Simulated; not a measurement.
# BFH₇NSi₂: inputs that go wrong

3 inputs were typed for BFH₇NSi₂. Each is run as it stands; the log then has to tell whether the result can be used.

Program: an electronic-structure code, Gaussian basis. Level of theory: the settings change from run to run. These are calculated values, not measurements.

## 1. The relaxed structure

The structure was relaxed beforehand with PBE0-D4 in a triple-zeta def2 set.

SMILES `B[SiH2][SiH](N)F`, 12 atoms, charge 0, spin multiplicity 1.

Atoms are counted from 1 here; the program's logs count them from 0.

Bond lengths: B1–Si2 1.986 Å, B1–H6 1.197 Å, B1–H7 1.194 Å, Si2–Si3 2.357 Å, Si2–H8 1.489 Å, Si2–H9 1.488 Å, Si3–N4 1.699 Å, Si3–F5 1.611 Å, Si3–H10 1.484 Å, N4–H11 1.007 Å, N4–H12 1.006 Å. Angles: Si2–B1–H6 120.2°, Si2–B1–H7 121.8°, H6–B1–H7 117.7°, B1–Si2–Si3 100.6°, B1–Si2–H8 114.6°, B1–Si2–H9 115.6°, Si3–Si2–H8 106.8°, Si3–Si2–H9 108.7°, H8–Si2–H9 109.6°, Si2–Si3–N4 108.5°, Si2–Si3–F5 106.4°, Si2–Si3–H10 115.7°, N4–Si3–F5 114.1°, N4–Si3–H10 107.2°, F5–Si3–H10 105.2°, Si3–N4–H11 122.3°, Si3–N4–H12 122.8°, H11–N4–H12 112.2°.

## 2. Input 1

The input, in.yaml:

```yaml
crystal:
  periodic: [false, false, false]
  atoms:
    - {symbol: B, position_ang: [-0.971421, 1.150860, 1.448145]}
    - {symbol: Si, position_ang: [-0.976532, 0.949821, -0.527679]}
    - {symbol: Si, position_ang: [0.953580, -0.366879, -0.835736]}
    - {symbol: N, position_ang: [0.758148, -1.819678, 0.022227]}
    - {symbol: F, position_ang: [2.198444, 0.526858, -0.339597]}
    - {symbol: H, position_ang: [-1.369402, 0.261758, 2.144602]}
    - {symbol: H, position_ang: [-0.471331, 2.094412, 1.982909]}
    - {symbol: H, position_ang: [-2.122102, 0.167425, -1.069392]}
    - {symbol: H, position_ang: [-0.821808, 2.210625, -1.302549]}
    - {symbol: H, position_ang: [1.269282, -0.726004, -2.240429]}
    - {symbol: H, position_ang: [1.305004, -2.640789, -0.177552]}
    - {symbol: H, position_ang: [0.325236, -1.863607, 0.929050]}
basis:
  gaussian: {orbitals: aug-cc-pVDZ}
total_charge: 1
magnetization: {spin_polarized: true, initial_magnetization: 1}
hamiltonian: {xc: {name: HF}}
correlation: {method: mp2, frozen_orbitals: {B: 0}}
output: {forces: true}
```

Run with:

```console
> dft run in.yaml --threads 4 --pin off --events-out ev --progress --plain --max-ram 10444MiB
```

The program printed:

```text
Functional definition: HF
  name "HF"
  cite "Fock, Z. Phys. 61, 126 (1930) doi:10.1007/BF01340294"
  parent pbe
  exchange = exact_x
  correlation = 0
Error: "frozen_orbitals" has no count for Si
```

It took 0.1 s on 4 threads of Intel Xeon Platinum 8488C, shared host.

What is wrong: Refused before any calculation. Frozen orbitals are typed for one element alone, and the program wants a count for each. It also asks for charge 1 and multiplicity 2, another species or state than the molecule above. Cure: leave frozen_orbitals out, or give every element a count that its core really has, and set charge and spin to those of the species named.

## 3. Input 2

The input, in.yaml:

```yaml
crystal:
  periodic: [true, true, true]
  atoms:
    - {symbol: B, position_ang: [-0.971421, 1.150860, 1.448145]}
    - {symbol: Si, position_ang: [-0.976532, 0.949821, -0.527679]}
    - {symbol: Si, position_ang: [0.953580, -0.366879, -0.835736]}
    - {symbol: N, position_ang: [0.758148, -1.819678, 0.022227]}
    - {symbol: F, position_ang: [2.198444, 0.526858, -0.339597]}
    - {symbol: H, position_ang: [-1.369402, 0.261758, 2.144602]}
    - {symbol: H, position_ang: [-0.471331, 2.094412, 1.982909]}
    - {symbol: H, position_ang: [-2.122102, 0.167425, -1.069392]}
    - {symbol: H, position_ang: [-0.821808, 2.210625, -1.302549]}
    - {symbol: H, position_ang: [1.269282, -0.726004, -2.240429]}
    - {symbol: H, position_ang: [1.305004, -2.640789, -0.177552]}
    - {symbol: H, position_ang: [0.325236, -1.863607, 0.929050]}
basis:
  gaussian: {orbitals: aug-pcseg-2}
total_charge: -1
magnetization: {spin_polarized: true, initial_magnetization: 1}
hamiltonian: {xc: {name: wB97X-V}}
```

Same command.

The program printed:

```text
Error: YAML parse error: error: line 2 column 3: crystal: missing field `lattice` (a structure is typed as `lattice` and `atoms`, a molecule's as `atoms` in Å alone, or read from a run's directory, `checkpoint`)
 --> <input>:2:3
  |
1 | crystal:
2 |   periodic: [true, true, true]
  |   ^ crystal: missing field `lattice` (a structure is typed as `lattice` and `atoms`, a molecule's as `atoms` in Å alone, or read from a run's directory, `checkpoint`)
3 |   atoms:
4 |     - {symbol: B, position_ang: [-0.971421, 1.150860, 1.448145]}
  |
```

Run time: 0.05 s. Hardware: 4 threads of Intel Xeon Platinum 8488C, shared host.

**Diagnosis.** The program refused the input. The molecule is marked periodic without a cell. It also asks for charge -1 and multiplicity 2, another species or state than the molecule above. Fix: set periodic to false, or give a lattice, and set charge and spin to those of the species named.

## 4. Input 3

The input, in.yaml:

```yaml
crystal:
  periodic: [false, false, false]
  atoms:
    - {symbol: B, position_ang: [-0.971421, 1.150860, 1.448145]}
    - {symbol: Si, position_ang: [-0.976532, 0.949821, -0.527679]}
    - {symbol: Si, position_ang: [0.953580, -0.366879, -0.835736]}
    - {symbol: N, position_ang: [0.758148, -1.819678, 0.022227]}
    - {symbol: F, position_ang: [2.198444, 0.526858, -0.339597]}
    - {symbol: H, position_ang: [-1.369402, 0.261758, 2.144602]}
    - {symbol: H, position_ang: [-0.471331, 2.094412, 1.982909]}
    - {symbol: H, position_ang: [-2.122102, 0.167425, -1.069392]}
    - {symbol: H, position_ang: [-0.821808, 2.210625, -1.302549]}
    - {symbol: H, position_ang: [1.269282, -0.726004, -2.240429]}
    - {symbol: H, position_ang: [1.305004, -2.640789, -0.177552]}
    - {symbol: H, position_ang: [0.325236, -1.863607, 0.929050]}
basis:
  gaussian: {orbitals: cc-pVTZ-PP, point_charges: [{charge: 2.00, position_ang: [7.061, -0.788, 0.652]}]}
total_charge: 1
magnetization: {spin_polarized: true, initial_magnetization: 1}
hamiltonian: {xc: {name: B2PLYP}}
```

Launched as before.

The program printed:

```text
Functional definition: B2PLYP
  name "B2PLYP"
  cite "Grimme, J. Chem. Phys. 124, 034108 (2006) doi:10.1063/1.2148954"
  cite "Becke, Phys. Rev. A 38, 3098 (1988) doi:10.1103/PhysRevA.38.3098"
  cite "Lee, Yang & Parr, Phys. Rev. B 37, 785 (1988) doi:10.1103/PhysRevB.37.785"
  parameter a = 0.53
  parameter c = 0.27
  exchange = (1 - a)*b88_x + a*exact_x
  correlation = (1 - c)*lyp_c + c*(mp2_os + mp2_ss)
Error: <dir> the basis set cc-pVTZ-PP has no functions for B
```

Run time: 0.1 s. Hardware: 4 threads of Intel Xeon Platinum 8488C, shared host.

What is wrong: The program refused the input. The basis set is misnamed or doesn't suit the job. It also asks for charge 1 and multiplicity 2, another species or state than the molecule above. 

## 5. How the tries ended

| input | level | ended | cause | time |
| --- | --- | --- | --- | --- |
| 1 | MP2/aug-cc-pVDZ | refused | frozen orbitals are typed for one element alone, and the program wants a count for each | 0.1 s |
| 2 | wB97X-V/aug-pcseg-2 | refused | the molecule is marked periodic without a cell | 0.05 s |
| 3 | B2PLYP/cc-pVTZ-PP | refused | the basis set is misnamed or doesn't suit the job | 0.1 s |

In words: 3 refused. A refusal costs next to no computing time.
